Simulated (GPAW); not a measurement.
# NiAu3: equation of state with LDA

Crystal: NiAu3.

```
Au Ni
1.0
     4.02817    0.00000    0.00000
     0.00000    4.02817    0.00000
     0.00000    0.00000    4.02817
Au Ni
3 1
Direct
  0.50000 0.50000 0.00000
  0.00000 0.50000 0.50000
  0.50000 0.00000 0.50000
  0.00000 0.00000 0.00000
```

The cell comes from a database or a generator and needn't be the stable form of this composition.

```json
{"Program": "GPAW 26.7.0", "Task": "equation of state", "Functional": "LDA", "Potentials or basis": "the program's PAW data sets (release 1.2.1) made for this functional", "Cutoff": "600 eV", "Basis": "pw", "k mesh": "5 × 5 × 5", "Occupations": "fermi-dirac, width 0.05 eV", "Spin": "collinear spin, ferromagnetic start", "Starting moments": "[0.0, 0.0, 0.0, 1.0] μB"}
```

```
Equilibrium volume : 15.26 Å³/atom (rough: see the caveat)
Bulk modulus       : 204 GPa (rough)
```

Energy against volume, from the lowest point:
```csv
volume (Å³/atom),energy (meV/atom)
15.360,0.00
15.687,6.69
16.014,20.79
16.340,41.27
16.667,67.26
16.994,97.99
17.321,132.78
```

It took 7.3 min on 1 thread of Arm Neoverse V1 (shared host), peak memory 0.43 GiB.

Caveat: with this Au data set, volumes or pressures lay over 1.5 % or 2 GPa off other programs in two to four cells of ten; the minimum lies near or beyond the end of the volumes run; the stock nickel data set gives pressures a few GPa off other programs. The run has no spin-orbit coupling, so splittings on Au are missing.
